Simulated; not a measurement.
# Ti2CuSb3: structure and electronic properties, part 2 of 4

Aim: for Ti2CuSb3, relax cell and atoms and see whether it has a gap, which orbitals make up the states near it and how charge is shared.

DFT r2SCAN, scalar-relativistic, plane waves, PAW.

## (3) Rough relaxation on the coarse mesh

input.yaml reads:

```yaml
crystal:
  lattice:
    - [3.9238, 0.0, 0.0]
    - [0.0, 3.9238, 0.0]
    - [0.0, 0.0, 8.6445]
  atoms:
    - { symbol: Ti, position: [0.0, 0.5, 0.7315] }
    - { symbol: Ti, position: [0.5, 0.0, 0.2685] }
    - { symbol: Cu, position: [0.0, 0.0, 0.0] }
    - { symbol: Sb, position: [0.0, 0.5, 0.3835] }
    - { symbol: Sb, position: [0.5, 0.0, 0.6165] }
    - { symbol: Sb, position: [0.5, 0.5, 0.0] }
basis:
  ecutwfc: 500
kpoints:
  mp_grid: { grid: [6, 6, 4] }
hamiltonian:
  xc: r2scan
scf:
  occupations: { method: gaussian, width: 0.1 }
output:
  forces: true
  stress: true
  eigenvalues: true
relax:
  adjacent_minimum: "off"
  f_tol: 0.05
  max_steps: 80
  cell: { stress_tol: 0.5 }
```

On the command line:

```
dft run input.yaml --threads 1 --pin off --max-ram 2560MiB --backend cpu --events-out ev --progress --plain --runs-dir out
```

The log of the run:

```text
Warning: RAYON_NUM_THREADS=1 ignored (pool sized by the plan → 1); use --threads N
Engine: dft, aarch64-unknown-linux-gnu
Pseudopotentials: kind: paw
Pseudopotential: Ti, paw, valence charge 12, recommended cutoff 500 eV (meta_gga), Ti.paw
Pseudopotential: Cu, paw, valence charge 19, recommended cutoff 500 eV (meta_gga), Cu.paw
Pseudopotential: Sb, paw, valence charge 15, recommended cutoff 500 eV (meta_gga), Sb.paw
Functional definition: r2SCAN
  parameter k0 = 0.174
  parameter k1 = 0.065
  parameter a1 = 4.9479
  exchange = r2scan_x(k0 = k0, k1 = k1, a1 = a1)
  correlation = r2scan_c
Crystal: 6 atoms, lattice volume = 133.093 Å³
Basis set: ecut = 500 eV, 3399 PW (Γ), exchange–correlation on 120×120×256 points (64 copies of the dense FFT grid, shifted against one another)
Bands: 53, of which v1, the nominal top of the filled ones, is band 44 counted from 1 (43 counted from 0)
Symmetry: 8 space group operations
Space group: P-4m2 (ITA 115), of the structure as read, at distance tolerance 5.1e-5 Å
k-points: 30 of 144 (time reversal used)
Non-local potential: Ti, projectors of the file, l = 0: 3, l = 1: 2, l = 2: 3, l = 3: 1
Non-local potential: Cu, projectors of the file, l = 0: 3, l = 1: 2, l = 2: 3, l = 3: 1
Non-local potential: Sb, projectors of the file, l = 0: 2, l = 1: 2, l = 2: 2, l = 3: 2
PAW form: soft (Blöchl's): semilocal exchange-correlation on the pseudo side does not see the compensation charge
PAW frozen core: Ti, regenerated for the run's functional (the file was generated under x = pbe(κ = 0.804, μ = 0.2195149727645171), c = pbe(β = 0.06672455060314922))
PAW frozen core: Cu, regenerated for the run's functional (the file was generated under x = pbe(κ = 0.804, μ = 0.2195149727645171), c = pbe(β = 0.06672455060314922))
PAW frozen core: Sb, regenerated for the run's functional (the file was generated under x = pbe(κ = 0.804, μ = 0.2195149727645171), c = pbe(β = 0.06672455060314922))
PAW one-centre angular grid: Ti, 590 points (default); XC on 160 Gauss nodes
PAW one-centre angular grid: Cu, 590 points (default); XC on 160 Gauss nodes
PAW one-centre angular grid: Sb, 590 points (default); XC on 160 Gauss nodes
Initial density: superposition of atomic densities (neutral atoms: chi_scale 0, normalization atom), corrected by the library's trained network
Initial wavefunctions: pseudopotential atomic-orbital guess
Functional: x = r2scan, c = r2scan; τ floored in thin density (d = 2e-4 eV/Å³)
SCF iter   1: F=—  HF=-31138.947475 eV  |F-HF|=—  |Δ(HF+E_count)|=         —  Δρ=3.16e-2  dr2=1.82e0  dr2_τ=4.26e-2  ethr=1.77e-3  ⟨swp⟩=6.4  Hψ=5756  notcnv=0  defer=2
preconditioner: auto → Kerker (q_TF=auto, 2.547 Å⁻¹)  [metal: Δε(μ)=0.034 eV  Ē_g=5.809 eV  σ=0.100 eV  W_gap=0.19  n_scr=38 (ndim 8)  ℏωp=18.8 eV  f_vac=0.000  D(μ)=5.04/eV (n_scr^D=38)]
SCF iter   2: F=—  HF=-31138.938291 eV  |F-HF|=—  |Δ(HF+E_count)|=   9.18e-3  Δρ=2.75e-2  dr2=7.99e-1  dr2_τ=4.55e-2  ethr=1.77e-3  ⟨swp⟩=3.0  Hψ=2530  notcnv=0  defer=59
SCF iter   3: F=—  HF=-31138.845741 eV  |F-HF|=—  |Δ(HF+E_count)|=   9.26e-2  Δρ=9.18e-3  dr2=1.13e-1  dr2_τ=8.08e-4  ethr=9.08e-4  ⟨swp⟩=2.0  Hψ=2365  notcnv=0  defer=58
SCF iter   4: F=—  HF=-31138.838491 eV  |F-HF|=—  |Δ(HF+E_count)|=   7.25e-3  Δρ=3.65e-3  dr2=2.10e-2  dr2_τ=4.76e-4  ethr=1.29e-4  ⟨swp⟩=2.0  Hψ=1801  notcnv=0  defer=58
SCF iter   5: F=—  HF=-31138.841654 eV  |F-HF|=—  |Δ(HF+E_count)|=   3.16e-3  Δρ=2.34e-3  dr2=6.20e-3  dr2_τ=8.40e-5  ethr=2.39e-5  ⟨swp⟩=2.0  Hψ=2151  notcnv=0  defer=58
SCF iter   6: F=—  HF=-31138.841827 eV  |F-HF|=—  |Δ(HF+E_count)|=   1.73e-4  Δρ=8.33e-4  dr2=7.27e-4  dr2_τ=1.40e-5  ethr=7.05e-6  ⟨swp⟩=1.4  Hψ=1852  notcnv=0  defer=58
SCF iter   7: F=—  HF=-31138.841869 eV  |F-HF|=—  |Δ(HF+E_count)|=   4.16e-5  Δρ=3.04e-4  dr2=1.50e-4  dr2_τ=1.22e-6  ethr=8.26e-7  ⟨swp⟩=2.0  Hψ=2822  notcnv=0  defer=58
SCF iter   8: F=—  HF=-31138.841900 eV  |F-HF|=—  |Δ(HF+E_count)|=   3.18e-5  Δρ=1.44e-4  dr2=3.92e-5  dr2_τ=2.32e-7  ethr=1.71e-7  ⟨swp⟩=2.0  Hψ=2001  notcnv=0  defer=58
SCF iter   9: F=—  HF=-31138.841908 eV  |F-HF|=—  |Δ(HF+E_count)|=   7.64e-6  Δρ=1.06e-4  dr2=1.81e-5  dr2_τ=9.70e-8  ethr=4.46e-8  ⟨swp⟩=2.0  Hψ=1919  notcnv=0  defer=58
SCF iter  10: F=—  HF=-31138.841907 eV  |F-HF|=—  |Δ(HF+E_count)|=   8.86e-7  Δρ=2.11e-5  dr2=1.24e-6  dr2_τ=2.07e-8  ethr=2.06e-8  ⟨swp⟩=2.0  Hψ=1862  notcnv=0  defer=58
SCF iter  11: F=—  HF=-31138.841907 eV  |F-HF|=—  |Δ(HF+E_count)|=   3.71e-8  Δρ=1.12e-5  dr2=1.89e-7  dr2_τ=7.73e-9  ethr=1.41e-9  ⟨swp⟩=2.0  Hψ=1838  notcnv=0  defer=58
SCF iter  12: F=-31138.841907 eV  HF=-31138.841907 eV  |F-HF|=5.46e-11  |Δ(HF+E_count)|=   9.28e-9  Δρ=2.52e-6  dr2=1.24e-8  dr2_τ=2.45e-10  ethr=1.14e-10  ⟨swp⟩=10.2  Hψ=6481  notcnv=0
SCF 1 converged in 12 iterations: F = -31138.841907 eV  dr2 = 1.24e-8
relax step   1: F+E_penalty+E_count = -31138.84190708 eV  Δ(F+E_penalty+E_count) = +0.000e0 eV  max|allowed force component| = 3.844e-1 eV/Å  Δτ_max = 0.0000 Å  P = -8.818 GPa  Ω = 133.093 Å³  (12 SCF iters, dr2 threshold 1.00e-7 eV, accepted)
Crystal: 6 atoms, lattice volume = 116.691 Å³
Basis set: ecut = 500 eV, 2957 PW (Γ), exchange–correlation on 120×120×256 points (64 copies of the dense FFT grid, shifted against one another)
Initial density: handed on by an earlier stage of this run
Initial wavefunctions: those handed on with the density
iter 1 solved again at ethr=1.75e-3 eV; its pass at ethr=3.10e-3 eV (dr2=1.54e0 eV) is discarded
SCF iter   1: F=—  HF=-31138.440850 eV  |F-HF|=—  |Δ(HF+E_count)|=         —  Δρ=3.49e-2  dr2=1.56e0  dr2_τ=9.39e-1  ethr=1.75e-3  ⟨swp⟩=1.0  Hψ=6969  notcnv=0
preconditioner: auto → Kerker (q_TF=auto, 2.603 Å⁻¹)  [metal: Δε(μ)=0.005 eV  Ē_g=5.830 eV  σ=0.100 eV  W_gap=0.03  n_scr=38 (ndim 8)  ℏωp=20.0 eV  f_vac=0.000  D(μ)=6.35/eV (n_scr^D=56)]
SCF iter   2: F=—  HF=-31139.513382 eV  |F-HF|=—  |Δ(HF+E_count)|=    1.07e0  Δρ=3.42e-2  dr2=9.47e-1  dr2_τ=2.70e-2  ethr=1.75e-3  ⟨swp⟩=2.8  Hψ=3220  notcnv=0
SCF iter   3: F=—  HF=-31139.334759 eV  |F-HF|=—  |Δ(HF+E_count)|=   1.79e-1  Δρ=5.38e-3  dr2=5.42e-2  dr2_τ=1.14e-3  ethr=1.08e-3  ⟨swp⟩=2.0  Hψ=2391  notcnv=0  defer=63
SCF iter   4: F=—  HF=-31139.331392 eV  |F-HF|=—  |Δ(HF+E_count)|=   3.37e-3  Δρ=2.89e-3  dr2=2.23e-2  dr2_τ=3.11e-4  ethr=6.16e-5  ⟨swp⟩=2.0  Hψ=2094  notcnv=0  defer=63
SCF iter   5: F=—  HF=-31139.331109 eV  |F-HF|=—  |Δ(HF+E_count)|=   2.83e-4  Δρ=1.69e-3  dr2=4.99e-3  dr2_τ=1.68e-4  ethr=2.54e-5  ⟨swp⟩=2.0  Hψ=1961  notcnv=0  defer=63
SCF iter   6: F=—  HF=-31139.330878 eV  |F-HF|=—  |Δ(HF+E_count)|=   2.31e-4  Δρ=7.44e-4  dr2=8.30e-4  dr2_τ=6.38e-6  ethr=5.68e-6  ⟨swp⟩=2.0  Hψ=1698  notcnv=0  defer=63
SCF iter   7: F=—  HF=-31139.330959 eV  |F-HF|=—  |Δ(HF+E_count)|=   8.07e-5  Δρ=7.21e-4  dr2=4.28e-4  dr2_τ=3.81e-6  ethr=9.44e-7  ⟨swp⟩=2.0  Hψ=2819  notcnv=0  defer=63
SCF iter   8: F=—  HF=-31139.330957 eV  |F-HF|=—  |Δ(HF+E_count)|=   2.22e-6  Δρ=3.07e-4  dr2=7.15e-5  dr2_τ=5.78e-7  ethr=4.86e-7  ⟨swp⟩=1.3  Hψ=1606  notcnv=0  defer=63
SCF iter   9: F=—  HF=-31139.330951 eV  |F-HF|=—  |Δ(HF+E_count)|=   5.52e-6  Δρ=4.10e-5  dr2=3.34e-6  dr2_τ=2.86e-8  ethr=8.12e-8  ⟨swp⟩=2.0  Hψ=1850  notcnv=0  defer=63
SCF iter  10: F=—  HF=-31139.330951 eV  |F-HF|=—  |Δ(HF+E_count)|=   1.80e-7  Δρ=1.85e-5  dr2=9.79e-7  dr2_τ=9.59e-9  ethr=3.79e-9  ⟨swp⟩=2.0  Hψ=1983  notcnv=0  defer=63
SCF iter  11: F=-31139.330951 eV  HF=-31139.330951 eV  |F-HF|=1.10e-7  |Δ(HF+E_count)|=   1.04e-8  Δρ=7.51e-6  dr2=1.40e-7  dr2_τ=1.94e-9  ethr=6.82e-10  ⟨swp⟩=9.2  Hψ=5742  notcnv=0
SCF 2 converged in 11 iterations: F = -31139.330951 eV  dr2 = 1.40e-7
relax step   2: F+E_penalty+E_count = -31139.33095126 eV  Δ(F+E_penalty+E_count) = -4.890e-1 eV  max|allowed force component| = 1.107e-1 eV/Å  Δτ_max = 0.0730 Å  P = +1.642 GPa  Ω = 116.691 Å³  energy of the carried Pulay correction = +5.562e-3 eV  (11 SCF iters, dr2 threshold 6.00e-7 eV, accepted)
Crystal: 6 atoms, lattice volume = 118.951 Å³
Basis set: ecut = 500 eV, 3023 PW (Γ), exchange–correlation on 120×120×256 points (64 copies of the dense FFT grid, shifted against one another)
iter 1 solved again at ethr=4.73e-5 eV; its pass at ethr=3.10e-3 eV (dr2=4.16e-2 eV) is discarded
SCF iter   1: F=—  HF=-31139.314614 eV  |F-HF|=—  |Δ(HF+E_count)|=         —  Δρ=5.25e-3  dr2=4.20e-2  dr2_τ=2.61e-2  ethr=4.73e-5  ⟨swp⟩=1.0  Hψ=6671  notcnv=0
preconditioner: auto → Kerker (q_TF=auto, 2.595 Å⁻¹)  [metal: Δε(μ)=0.007 eV  Ē_g=6.017 eV  σ=0.100 eV  W_gap=0.04  n_scr=38 (ndim 8)  ℏωp=19.9 eV  f_vac=0.000  D(μ)=6.26/eV (n_scr^D=56)]
SCF iter   2: F=—  HF=-31139.344385 eV  |F-HF|=—  |Δ(HF+E_count)|=   2.98e-2  Δρ=5.35e-3  dr2=1.94e-2  dr2_τ=5.40e-4  ethr=4.73e-5  ⟨swp⟩=2.0  Hψ=3177  notcnv=0
SCF iter   3: F=—  HF=-31139.340498 eV  |F-HF|=—  |Δ(HF+E_count)|=   3.89e-3  Δρ=7.43e-4  dr2=2.55e-3  dr2_τ=1.47e-5  ethr=2.20e-5  ⟨swp⟩=2.0  Hψ=2342  notcnv=0  defer=1
SCF iter   4: F=—  HF=-31139.340297 eV  |F-HF|=—  |Δ(HF+E_count)|=   2.01e-4  Δρ=4.30e-4  dr2=7.36e-4  dr2_τ=5.67e-6  ethr=2.90e-6  ⟨swp⟩=1.8  Hψ=1722  notcnv=0  defer=1
SCF iter   5: F=—  HF=-31139.340300 eV  |F-HF|=—  |Δ(HF+E_count)|=   2.29e-6  Δρ=3.72e-4  dr2=1.28e-4  dr2_τ=2.02e-6  ethr=8.36e-7  ⟨swp⟩=2.0  Hψ=1888  notcnv=0  defer=1
SCF iter   6: F=—  HF=-31139.340276 eV  |F-HF|=—  |Δ(HF+E_count)|=   2.40e-5  Δρ=1.27e-4  dr2=1.78e-5  dr2_τ=9.43e-8  ethr=1.45e-7  ⟨swp⟩=2.0  Hψ=1960  notcnv=0  defer=1
SCF iter   7: F=—  HF=-31139.340278 eV  |F-HF|=—  |Δ(HF+E_count)|=   2.30e-6  Δρ=5.07e-5  dr2=3.05e-6  dr2_τ=2.57e-8  ethr=2.02e-8  ⟨swp⟩=2.0  Hψ=1749  notcnv=0  defer=1
SCF iter   8: F=-31139.340278 eV  HF=-31139.340278 eV  |F-HF|=5.95e-8  |Δ(HF+E_count)|=   2.23e-7  Δρ=1.38e-5  dr2=2.18e-7  dr2_τ=1.76e-9  ethr=6.82e-10  ⟨swp⟩=6.8  Hψ=6769  notcnv=0
SCF 3 converged in 8 iterations: F = -31139.340278 eV  dr2 = 2.18e-7
relax step   3: F+E_penalty+E_count = -31139.34027814 eV  Δ(F+E_penalty+E_count) = -9.327e-3 eV  max|allowed force component| = 1.777e-2 eV/Å  Δτ_max = 0.0100 Å  P = -0.345 GPa  Ω = 118.951 Å³  energy of the carried Pulay correction = +4.752e-3 eV  (8 SCF iters, dr2 threshold 6.00e-7 eV, accepted)
Initial wavefunctions: pseudopotential atomic-orbital guess (no wavefunctions were taken with the density)
iter 1 solved again at ethr=1.12e-7 eV; its pass at ethr=3.10e-3 eV (dr2=9.83e-5 eV) is discarded
SCF iter   1: F=—  HF=-31139.336734 eV  |F-HF|=—  |Δ(HF+E_count)|=         —  Δρ=1.67e-4  dr2=5.13e-6  dr2_τ=3.81e-5  ethr=1.12e-7  ⟨swp⟩=3.7  Hψ=10183  notcnv=0
preconditioner: auto → Kerker (q_TF=auto, 2.595 Å⁻¹)  [metal: Δε(μ)=0.012 eV  Ē_g=5.971 eV  σ=0.100 eV  W_gap=0.07  n_scr=38 (ndim 8)  ℏωp=19.9 eV  f_vac=0.000  D(μ)=6.40/eV (n_scr^D=56)]
SCF iter   2: F=—  HF=-31139.336752 eV  |F-HF|=—  |Δ(HF+E_count)|=   1.83e-5  Δρ=1.49e-4  dr2=1.30e-5  dr2_τ=1.79e-6  ethr=5.83e-9  ⟨swp⟩=2.0  Hψ=2918  notcnv=0
SCF iter   3: F=—  HF=-31139.336757 eV  |F-HF|=—  |Δ(HF+E_count)|=   4.56e-6  Δρ=1.04e-4  dr2=8.31e-6  dr2_τ=3.63e-7  ethr=5.83e-9  ⟨swp⟩=2.0  Hψ=2915  notcnv=0
SCF iter   4: F=—  HF=-31139.336755 eV  |F-HF|=—  |Δ(HF+E_count)|=   1.65e-6  Δρ=1.26e-5  dr2=2.34e-7  dr2_τ=1.94e-8  ethr=5.83e-9  ⟨swp⟩=2.0  Hψ=2916  notcnv=0
SCF iter   5: F=—  HF=-31139.336755 eV  |F-HF|=—  |Δ(HF+E_count)|=   6.90e-8  Δρ=7.49e-6  dr2=2.42e-8  dr2_τ=5.03e-9  ethr=2.65e-10  ⟨swp⟩=2.0  Hψ=1910  notcnv=0
SCF iter   6: F=—  HF=-31139.336755 eV  |F-HF|=—  |Δ(HF+E_count)|=   6.51e-8  Δρ=6.39e-6  dr2=3.31e-8  dr2_τ=1.63e-9  ethr=2.75e-11  ⟨swp⟩=2.0  Hψ=2916  notcnv=0
SCF iter   7: F=-31139.336755 eV  HF=-31139.336755 eV  |F-HF|=2.91e-11  |Δ(HF+E_count)|=   2.53e-9  Δρ=1.27e-6  dr2=1.56e-9  dr2_τ=3.34e-11  ethr=6.82e-12  ⟨swp⟩=3.0  Hψ=5440  notcnv=0
SCF 4 converged in 7 iterations: F = -31139.336755 eV  dr2 = 1.56e-9
relax step   4: F+E_penalty+E_count = -31139.33675507 eV  Δ(F+E_penalty+E_count) = +3.523e-3 eV  max|allowed force component| = 1.793e-2 eV/Å  Δτ_max = 0.0000 Å  P = -0.372 GPa  Ω = 118.951 Å³  stress off target by 4.42e-1 GPa  SCF on the basis re-selected at this cell (its energy is not comparable with the rows above)  (7 SCF iters)
basis re-selected at this cell: Δ(F+E_penalty+E_count) = +3.523e-3 eV, ΔP = -0.028 GPa vs the last step (what re-selecting the basis moved, of the pressure what is left beyond the Pulay correction that the steps carried, after the strain that the cell walked since its last selection, with what the two solves' SCF thresholds leave and, on support functions, any second-order correction that the steps lacked; it is no measure of the basis error at this ecutwfc). This SCF's stress stands 4.42e-1 GPa from its target on what of the cell is left free (relax.cell.stress_tol is 5.00e-1 GPa) and its largest allowed force component is 1.79e-2 eV/Å (relax.f_tol is 5.00e-2 eV/Å): within both
SCF converged after 7 iterations
Free energy (F): -31139.336755 eV
Harris-Foulkes:  -31139.336755 eV  (|F-HF|=2.91e-11)
Internal energy: -31139.304757 eV  (E = F + TS)
E sigma→0 (E₀):  -31139.320756 eV
Entropy (-TS):   -0.031998 eV (-5.333 meV/atom)
Fermi energy:    13.410374 eV
--- Per-component energies (eV) ---
  E_band       = -1158.273995
  E_kinetic    = 1468.323455
  E_local      = -11121.814906  (includes V_loc(G=0)·N_el)
  E_nonlocal   = 1507.410889
  E_hartree    = 5013.199124
  E_xc         = -653.311803
  E_vxc        = -700.913156  (∫ρ·V_xc dr)
  E_paw        = -17605.243807  (= ΣΔE_a)
  E_vpaw       = -2385.641027  (= ΣTr[D̂ρ^β])
  E_aug_tail   = 0.000318  (compensation charges beyond the density's cutoff)
  E_vtau       = 47.959993  (kinetic-family band-sum trace: ∫τ·v_τ [+ j·A + Jᵃ·Aᵃ] dr)
  E_ewald      = -9748.578115
  E_core_change = 0.710089  (= ΣΔE_core)
  E_smearing   = -0.031998  (= −TS)
  E_closure    = -0.000000  (closes the sum)
  Σ components = -31139.336755   (vs F -31139.336755, Δ=0.00e0)
--- Forces (eV/Å), atoms counted from 1 ---
  atom   1  Ti    -0.00000000     0.00000000     0.01793283
  atom   2  Ti     0.00000000     0.00000000    -0.01793283
  atom   3  Cu    -0.00000000    -0.00000000     0.00000000
  atom   4  Sb     0.00000000    -0.00000000     0.01427575
  atom   5  Sb     0.00000000     0.00000000    -0.01427575
  atom   6  Sb     0.00000000     0.00000000     0.00000000
  max |Σ_I F_I| component: 1.14e-16 eV/Å
--- Stress (GPa, compression-positive) ---
       -0.337661       0.000000      -0.000000
        0.000000      -0.337661       0.000000
       -0.000000       0.000000      -0.441763
  P = ⅓ Tr σ = -0.3724 GPa (-3.724 kbar)
--- Band table (eV; the first three rows and the last of 30) ---
  k-point 0: bands = ["-103.1491", "-58.9934", "-58.9934", "-58.9470", "-46.1026", "-46.1024", "-21.3437", "-21.3437", "-21.3409", "-21.3391", "-21.2522", "-21.2522", "-16.0265", "-16.0245", "-15.9818", "-15.9818", "-15.9801", "-15.9389", "-15.9267", "-15.9244", "-15.9244", "-15.9139", "-15.9027", "-15.8890", "-15.8790", "-15.8768", "-15.8768", "0.9947", "2.5500", "3.8476", "9.3964", "9.8150", "10.3083", "10.3217", "10.3479", "10.3479", "10.9429", "11.8394", "11.8394", "12.1910", "12.1910", "12.4137", "12.7392", "14.0223", "14.0223", "14.3240", "14.3678", "14.3752", "15.2566", "15.8306", "15.8306", "16.1157", "16.9861"]
  k-point 1: bands = ["-103.1491", "-58.9934", "-58.9934", "-58.9470", "-46.1025", "-46.1024", "-21.3437", "-21.3437", "-21.3407", "-21.3393", "-21.2522", "-21.2522", "-16.0262", "-16.0245", "-15.9820", "-15.9820", "-15.9800", "-15.9391", "-15.9267", "-15.9241", "-15.9241", "-15.9141", "-15.9028", "-15.8890", "-15.8787", "-15.8769", "-15.8769", "1.1251", "2.1370", "4.2964", "8.6920", "9.8829", "10.3217", "10.3494", "10.3501", "10.3501", "11.5498", "11.8344", "11.8344", "12.1663", "12.1663", "12.4570", "12.7638", "14.1468", "14.1468", "14.2356", "14.3537", "14.3894", "14.8094", "15.6062", "15.6062", "16.5174", "17.1549"]
  k-point 2: bands = ["-103.1491", "-58.9934", "-58.9934", "-58.9470", "-46.1025", "-46.1025", "-21.3437", "-21.3437", "-21.3403", "-21.3397", "-21.2522", "-21.2522", "-16.0259", "-16.0245", "-15.9822", "-15.9822", "-15.9799", "-15.9394", "-15.9267", "-15.9238", "-15.9238", "-15.9144", "-15.9029", "-15.8889", "-15.8785", "-15.8770", "-15.8770", "1.4045", "1.6689", "4.6852", "8.1812", "9.9000", "10.3217", "10.3523", "10.3523", "10.3622", "11.8294", "11.8294", "11.9489", "12.1429", "12.1429", "12.5440", "12.9908", "13.7983", "14.2998", "14.2998", "14.3466", "14.3965", "14.6628", "15.3802", "15.3802", "16.9829", "17.2989"]
  k-point 29: bands = ["-103.1490", "-58.9936", "-58.9936", "-58.9470", "-46.0997", "-46.0997", "-21.3689", "-21.3683", "-21.3363", "-21.3363", "-21.2792", "-21.2775", "-16.0387", "-15.9895", "-15.9882", "-15.9882", "-15.9650", "-15.9393", "-15.9329", "-15.9240", "-15.9240", "-15.9034", "-15.9034", "-15.8780", "-15.8705", "-15.8546", "-15.8546", "4.1759", "4.5524", "4.5524", "8.4825", "8.5564", "8.7574", "8.7574", "10.1253", "10.1953", "10.1953", "10.5528", "10.9795", "10.9927", "11.0067", "11.5986", "11.8254", "12.0555", "12.0555", "13.3751", "15.1072", "15.1072", "15.2822", "15.2822", "15.8420", "16.4695", "16.4695"]
--- Relaxed structure (3 steps of the walk, 3 accepted, 1 SCFs on fresh bases) ---
  F+E_penalty+E_count = -31139.33675507 eV   max|allowed force component| = 1.793e-2 eV/Å   (the final SCF, on the basis selected at the relaxed cell)
  cell:  # Å, volume = 118.9515 Å³
    - [3.7919234147337932, 0.0, 4.717874026662801e-33]
    - [0.0, 3.7919234147337932, 0.0]
    - [1.0393919675693611e-32, 0.0, 8.272765545929506]
  atoms:
    - { symbol: Ti, position: [1.2413980879961732e-33, 0.5, 0.7371207958915991] }
    - { symbol: Ti, position: [0.5, 0.0, 0.2628792041084009] }
    - { symbol: Cu, position: [-1.4336409550005229e-33, 0.0, -5.016841563933156e-19] }
    - { symbol: Sb, position: [-5.80818874779099e-34, 0.5, 0.3750137893409619] }
    - { symbol: Sb, position: [0.5, 0.0, 0.6249862106590379] }
    - { symbol: Sb, position: [0.5, 0.5, -5.016841563933156e-19] }
```


Step by step:

| step | energy from step 1 (eV/cell) | largest force component (eV/Å) | pressure (GPa) | volume (Å³) |
| --- | --- | --- | --- | --- |
| 1 | 0.0000 | 0.3844 | -8.82 | 133.09 |
| 2 | -0.4890 | 0.1107 | 1.64 | 116.69 |
| 3 | -0.4984 | 0.0178 | -0.34 | 118.95 |
| 4 | -0.4948 | 0.0179 | -0.37 | 118.95 |

Step 1 is the start. Step 4 repeats the geometry before it on a plane-wave basis chosen anew for that cell, so its energy need not be comparable with the rows above.

|  | before | after | change |
| --- | --- | --- | --- |
| a (Å) | 3.924 | 3.792 | -3.4 % |
| b (Å) | 3.924 | 3.792 | -3.4 % |
| c (Å) | 8.645 | 8.273 | -4.3 % |
| volume (Å³/atom) | 22.18 | 19.83 | -10.6 % |
| shortest distance (Å) | 2.775 | 2.681 | -3.4 % |
| space group (0.01 Å) | P-4m2 | P-4m2 | same |

The run keeps the 8 symmetry operations of the start, so it could not have lowered the symmetry.

(Part 2 of 4 ends here.)

Run times: 5 timed runs behind this (inputs of 6 atoms) needed 37 s to 7.2 min of wall time each (median 3.6 min), on one thread of Arm Neoverse V1. Among them: r2SCAN single point (2 runs), 37 s to 7.2 min each; r2SCAN cell relaxation (2 runs), 3.6 to 7.2 min each. This isn't a like-for-like benchmark. The hosts were shared, so the times are rough. The program was a development build.
